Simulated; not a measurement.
**Ga2Os: where the electrons are**

Aim: see in Ga2Os how the density differs from that of free atoms, which states sit where, how compression changes the bonding charge, where an added electron goes, how the functional moves the density and how the density follows a moved atom. The geometry is as listed and is not relaxed.

Computed with an electronic-structure code (DFT r2SCAN, scalar-relativistic, plane waves, PAW, unless a step's input says otherwise).

## Step 1: Starting point

It takes space group Fddd (No. 70, orthorhombic). The conventional cell has a = 4.740 Å, b = 8.242 Å, c = 8.747 Å, α = 90.00°, β = 90.00°, γ = 90.00°. Ga (site symmetry 2) has 5 Os at 2.57 to 2.75 Å and 5 Ga at 2.60 to 2.80 Å as nearest neighbours. Os (site symmetry 222) is surrounded by 10 Ga at 2.57 to 2.75 Å.

Coordinates:

```
CELL_PARAMETERS angstrom
4.74000 0.00000 0.00000
2.37000 4.12100 0.00000
2.37000 0.00000 4.37350
ATOMIC_POSITIONS crystal
Ga 0.92000 0.16000 0.50000
Ga 0.58000 0.84000 0.50000
Ga 0.83000 0.34000 0.00000
Ga 0.17000 0.66000 0.00000
Os 0.25000 0.50000 0.50000
Os 0.50000 0.00000 0.00000
```

The structure comes from the Crystallography Open Database.

## Step 2: Ground state at the listed geometry

input.yaml reads:

```yaml
crystal:
  lattice:
    - [4.74, 0.0, 0.0]
    - [2.37, 4.121, 0.0]
    - [2.37, 0.0, 4.3735]
  atoms:
    - { symbol: Ga, position: [0.92, 0.16, 0.5] }
    - { symbol: Ga, position: [0.58, 0.84, 0.5] }
    - { symbol: Ga, position: [0.83, 0.34, 0.0] }
    - { symbol: Ga, position: [0.17, 0.66, 0.0] }
    - { symbol: Os, position: [0.25, 0.5, 0.5] }
    - { symbol: Os, position: [0.5, 0.0, 0.0] }
basis:
  ecutwfc: 500
  fft_grid_basis: typed
kpoints:
  mp_grid: { grid: [10, 10, 10] }
hamiltonian:
  xc: r2scan
scf:
  occupations: { method: gaussian, width: 0.05 }
output:
  forces: true
  stress: true
  eigenvalues: true
  bader: true
  write_density: true
  volumetric_format: npy
  elf: true
```

Started as:

```bash
$ dft run input.yaml --threads 2 --pin off --max-ram 4096MiB --backend cpu --events-out ev --progress --plain --runs-dir out
```

Output (excerpt; [...] marks lines left out):

```text
Warning: RAYON_NUM_THREADS=2 ignored (pool sized by the plan → 2); use --threads N
[...]
Pseudopotentials: kind: paw
Pseudopotential: Ga, paw, valence charge 13, recommended cutoff 500 eV (meta_gga), Ga.paw
Pseudopotential: Os, paw, valence charge 16, recommended cutoff 500 eV (meta_gga), Os.paw
Functional definition: r2SCAN
[...]
Crystal: 6 atoms, lattice volume = 85.430 Å³
Basis set: ecut = 500 eV, 2141 PW (Γ), exchange–correlation on 144×144×160 points (64 copies of the dense FFT grid, shifted against one another)
Bands: 51, of which v1, the nominal top of the filled ones, is band 42 counted from 1 (41 counted from 0)
Symmetry: 8 space group operations
[...]
  atom   3  Ga     0.00000000    -0.16634385     0.00000000
  atom   4  Ga     0.00000000     0.16634385     0.00000000
  atom   5  Os     0.00000000     0.00000000    -0.00000000
  atom   6  Os     0.00000000     0.00000000     0.00000000
[...]
--- Stress (GPa, compression-positive) ---
       -1.550438       0.000000       0.000000
        0.000000      -0.601541       0.000000
        0.000000       0.000000      -2.316949
  P = ⅓ Tr σ = -1.4896 GPa (-14.896 kbar)
--- Band table (eV; the first three rows and the last of 171) ---
[...]
--- Bader charges: 6 sites ---
  site symbol  charge [e]  shift [e]
     0     Ga      0.4461     0.0007
     1     Ga      0.4462     0.0007
     2     Ga      0.4462     0.0007
     3     Ga      0.4461     0.0007
     4     Os     -0.8923     0.0015
     5     Os     -0.8923     0.0015
  estimated error of the sums over rays = 8.4e-4 e
```

Run time: 73 s. Hardware: 2 threads of Arm Neoverse V2, shared host; peak memory 0.99 GiB.

## Step 3: The fields of the base run

Axes a, b and c in the maps are those of this run's conventional cell (a, b, c = 4.740, 8.242, 8.747 Å).

Density in a lattice plane of the grid's cell (edges 8.24 and 8.75 Å, at 0.000 of the third edge), which holds Ga and Os.

Values in e/Å³, 12 rows by 12 columns:
```
 0.14  0.33  0.92  0.40  0.25  0.71  2.77  0.72  0.25  0.40  0.92  0.33
 0.14  0.21  0.33  0.29  0.23  0.27  0.31  0.27  0.23  0.29  0.33  0.21
 0.22  0.28  0.35  0.44  0.35  0.27  0.22  0.27  0.35  0.44  0.35  0.28
 0.31  0.27  0.23  0.29  0.33  0.21  0.14  0.21  0.33  0.29  0.23  0.27
 2.77  0.72  0.25  0.40  0.92  0.33  0.14  0.33  0.92  0.40  0.25  0.71
 7.68  3.40  0.35  1.63 47.47  1.05  0.20  1.05 47.47  1.63  0.35  3.40
 2.77  0.72  0.25  0.40  0.92  0.33  0.14  0.33  0.92  0.40  0.25  0.71
 0.31  0.27  0.23  0.29  0.33  0.21  0.14  0.21  0.33  0.29  0.23  0.27
 0.22  0.27  0.35  0.44  0.35  0.28  0.22  0.28  0.35  0.44  0.35  0.27
 0.14  0.21  0.33  0.29  0.23  0.27  0.31  0.27  0.23  0.29  0.33  0.21
 0.14  0.33  0.92  0.40  0.25  0.71  2.77  0.72  0.25  0.40  0.92  0.33
 0.20  1.05 47.47  1.63  0.35  3.40  7.68  3.40  0.35  1.63 47.47  1.05
```
Columns run along the first of these edges and rows up along the second, over one cell in 12 and 12 even steps from the bottom left corner. Atoms in the plane (fractional): Ga at (0.17, 0.00), Ga at (0.67, 0.50), Ga at (0.33, 0.50), Ga at (0.83, 0.00), Os at (0.00, 0.50), Os at (0.50, 0.00).

ELF in the same plane.

Values, 12 rows by 12 columns:
```
0.16 0.24 0.23 0.27 0.34 0.26 0.61 0.26 0.34 0.27 0.23 0.24
0.13 0.35 0.54 0.35 0.30 0.40 0.36 0.40 0.30 0.35 0.54 0.35
0.30 0.33 0.40 0.31 0.40 0.34 0.30 0.34 0.40 0.31 0.40 0.33
0.36 0.40 0.30 0.35 0.54 0.35 0.13 0.35 0.54 0.35 0.30 0.40
0.61 0.26 0.34 0.27 0.23 0.24 0.16 0.24 0.23 0.27 0.34 0.26
0.22 0.66 0.38 0.17 0.17 0.20 0.28 0.20 0.17 0.17 0.38 0.66
0.61 0.26 0.34 0.27 0.23 0.24 0.16 0.24 0.23 0.27 0.34 0.26
0.36 0.40 0.30 0.35 0.54 0.35 0.13 0.35 0.54 0.35 0.30 0.40
0.30 0.34 0.40 0.31 0.40 0.33 0.30 0.33 0.40 0.31 0.40 0.34
0.13 0.35 0.54 0.35 0.30 0.40 0.36 0.40 0.30 0.35 0.54 0.35
0.16 0.24 0.23 0.27 0.34 0.26 0.61 0.26 0.34 0.27 0.23 0.24
0.28 0.20 0.17 0.17 0.38 0.66 0.22 0.66 0.38 0.17 0.17 0.20
```
Columns run along the first of these edges and rows up along the second, over one cell in 12 and 12 even steps from the bottom left corner. Atoms in the plane (fractional): Ga at (0.17, 0.00), Ga at (0.67, 0.50), Ga at (0.33, 0.50), Ga at (0.83, 0.00), Os at (0.00, 0.50), Os at (0.50, 0.00).

Both are smooth fields of the valence electrons: close to the nuclei they are not physical.

The highest ELF values outside the cores: 0.55 between the atoms, 1.5 Å from Ga.

The reference for the deformation density is the superposition of neutral spherical atoms (taken from a run stopped after its first cycle, not shown).

Deformation density: the crystal less neutral atoms. These are valence pseudo-densities (PAW): inside the atomic spheres they are not the true ones.

Deformation density in a lattice plane of the grid's cell (edges 4.74 and 4.75 Å, at 0.000 of the third edge), which holds Ga and Os.

Values in 10⁻³ e/Å³, 12 rows by 12 columns:
```
 -26.51  -26.15   12.14   40.04   21.05   -3.02   27.55   34.04   -1.69   20.88   40.89   13.01
 -58.96  -81.75  -56.81   11.29   41.54   13.03   26.80  111.32   26.22   14.12   42.82   14.03
 -81.79  -34.64   -1.86  -75.79    9.94   34.13   19.23   34.98   33.18   20.63   35.51   12.51
 -62.19   -9.50  524.79   14.66  -60.42   11.05   27.73   29.42   34   29.30   28.11   11.65
 -23.97  -84.61   24.13    6.55  -86.11  -23.85    7.69    2.84   -4.41   -4.90    2.30    6.48
  -6.84  -28.15  -71.37  -93.20  -71.37  -28.15   -6.84  -28.15  -71.37  -93.20  -71.37  -28.15
 -23.97    6.48    2.30   -4.90   -4.41    2.84    7.69  -23.85  -86.11    6.55   24.13  -84.61
 -62.19   11.65   28.11   29.30   34   29.42   27.73   11.05  -60.42   14.66  524.79   -9.50
 -81.79   12.51   35.51   20.63   33.18   34.98   19.23   34.13    9.94  -75.79   -1.86  -34.64
 -58.96   14.03   42.82   14.12   26.22  111.32   26.80   13.03   41.54   11.29  -56.81  -81.75
 -26.51   13.01   40.89   20.88   -1.69   34.04   27.55   -3.02   21.05   40.04   12.14  -26.15
 -10.73    8.03   34.53   29.14    9.19   -4.91 -198   -4.91    9.19   29.14   34.53    8.03
```
Columns run along the first of these edges and rows up along the second, over one cell in 12 and 12 even steps from the bottom left corner. Atoms in the plane (fractional): Ga at (0.83, 0.34), Ga at (0.17, 0.66), Os at (0.50, 0.00).

**Describe the bonding charge.**

- Ga–Os (2.57 Å): Δρ is +0.06 e/Å³ at the midpoint.
- Ga–Ga (2.60 Å): Δρ is +0.02 e/Å³ at the midpoint.
- Ga–Ga (2.71 Å): Δρ is −0.007 e/Å³ at the midpoint.
- Outside the cores the largest gain is 0.07 e/Å³, 1.4 Å from an Os nucleus, and the largest loss 0.09 e/Å³, at the edge of the Os core regions.
- In all about 0.23 e an atom is rearranged against the free atoms.
- Bader charges: Ga +0.45 and Os −0.89 e.

**Does the calculation give a gap?**

It is gapped, with a Kohn–Sham gap of 0.82 eV on the k-point mesh.

## Step 4: Energy-resolved densities and projections

The windows are set from the levels of the base run, in eV from its Fermi level.

input.yaml, as its differences from that of step 2:

```diff
@@ -21,9 +21,27 @@
   occupations: { method: gaussian, width: 0.05 }
+  n_extra_bands: 6
 output:
   forces: true
-  stress: true
+  stress: false
   eigenvalues: true
-  bader: true
-  write_density: true
+  bader: false
+  write_density: false
   volumetric_format: npy
-  elf: true
+  band_densities:
+    - { e_range: [-1.01, -0.4] }
+    - { e_range: [0.4, 1.01] }
+    - { e_range: [-13.27, -8.97] }
+    - { e_range: [-8.97, -4.69] }
+    - { e_range: [-13.28, -0.38] }
+    - { e_range: [-16.02, -15.31] }
+  dos:
+    e_range: [-30, 8]
+    de: 0.02
+    method: { smearing: { sigma: 0.03, scheme: gaussian } }
+    projected: { site_lists: { Ga: [Ga], Os: [Os] } }
+checkpoint:
+  read: start.run
+  write: ck
+  compress: false
+  write_wavefunctions: false
+  write_every: 100000
```

Started as:

```bash
$ dft run input.yaml --threads 2 --pin off --max-ram 4096MiB --backend cpu --events-out ev --progress --plain --runs-dir out
```

Output (excerpt; [...] marks lines left out):

```text
Warning: RAYON_NUM_THREADS=2 ignored (pool sized by the plan → 2); use --threads N
scf.n_extra_bands = 6 over 42 filled bands (N_el = 84.0): the run solves 48 bands
[...]
[... 4 set-up lines as earlier in the session ...]
[...]
Crystal: 6 atoms, lattice volume = 85.430 Å³
[...]
  e_range: [-1.01, -0.4]                        1.096000             2.3e-6           0
  e_range: [0.4, 1.01]                          1.776000             1.9e-6           0
  e_range: [-13.27, -8.97]                      3.102000             9.7e-7           0
  e_range: [-8.97, -4.69]                       7.370000             1.6e-6           0
  e_range: [-13.28, -0.38]                     28.000000             2.3e-6           0
  e_range: [-16.02, -15.31]                    40.000000             1.4e-6           0
```

It took 38 s on 2 threads of Arm Neoverse V2, shared host; peak memory 1 GiB.

```tsv
window (eV from the valence-band maximum)	what it holds	electrons a cell	main Löwdin character
−15.6 to −14.9 eV	a separate group of bands (semicore or deep states)	40.00	Ga 3d (over 95 %)
−12.9 to 0.0 eV	the whole upper valence band	28.00	Os 5d (50 %), Ga 4p (30 %) and Ga 4s (15 %)
−12.9 to −8.6 eV	the lower third of the upper valence band	3.10	Ga 4s (45 %), Ga 4p (40 %) and Os 6s (10 %)
−8.6 to −4.3 eV	the middle third of the upper valence band	7.37	Ga 4p (40 %), Os 5d (30 %) and Ga 4s (25 %)
−0.6 to 0.0 eV	the top of the valence band	1.10	Os 5d (80 %) and Ga 4p (15 %)
+0.8 to +1.4 eV	the bottom of the conduction band	1.78	Os 5d (65 %) and Ga 4p (25 %)
```

Density of the top of the valence band, scaled to one electron a cell, in a lattice plane of the grid's cell (edges 4.74 and 4.75 Å, at 0.000 of the third edge), which holds Ga and Os.

Ten even steps from ' ' (1.35 × 10⁻³ per Å³) to '@' (110.96 × 10⁻³ per Å³):
```
                ..::++##%%####++--..            
                ..::++@@@@%%@@@@##--..          
                  ..--**%%%%##%%##++::..        
                    ..::==========--::..        
                      ....::::::::::....        
      ....                                      
      ......                                    
                                                
                                                
                                                
                                                
                                                
                                      ......    
                                        ....    
          ....::::::::::....                    
          ..::--==========::..                  
          ..::++##%%##%%%%**--..                
            ..--##@@@@%%@@@@++::..              
              ..--++####%%##++::..              
                  ..==**##**==..                
```
Columns run along the first of these edges and rows up along the second, over one cell in 24 and 20 even steps from the bottom left corner. Atoms in the plane (fractional): Ga at (0.83, 0.34), Ga at (0.17, 0.66), Os at (0.50, 0.00).

Projected on a minimal set of atomic orbitals (Löwdin), they are Os 5d (80 %) and Ga 4p (15 %). In space (atomic cells sized by Bader volumes) the density divides as Os about 80 % and Ga about 20 %. 

(Part 1 of 3 ends here.)
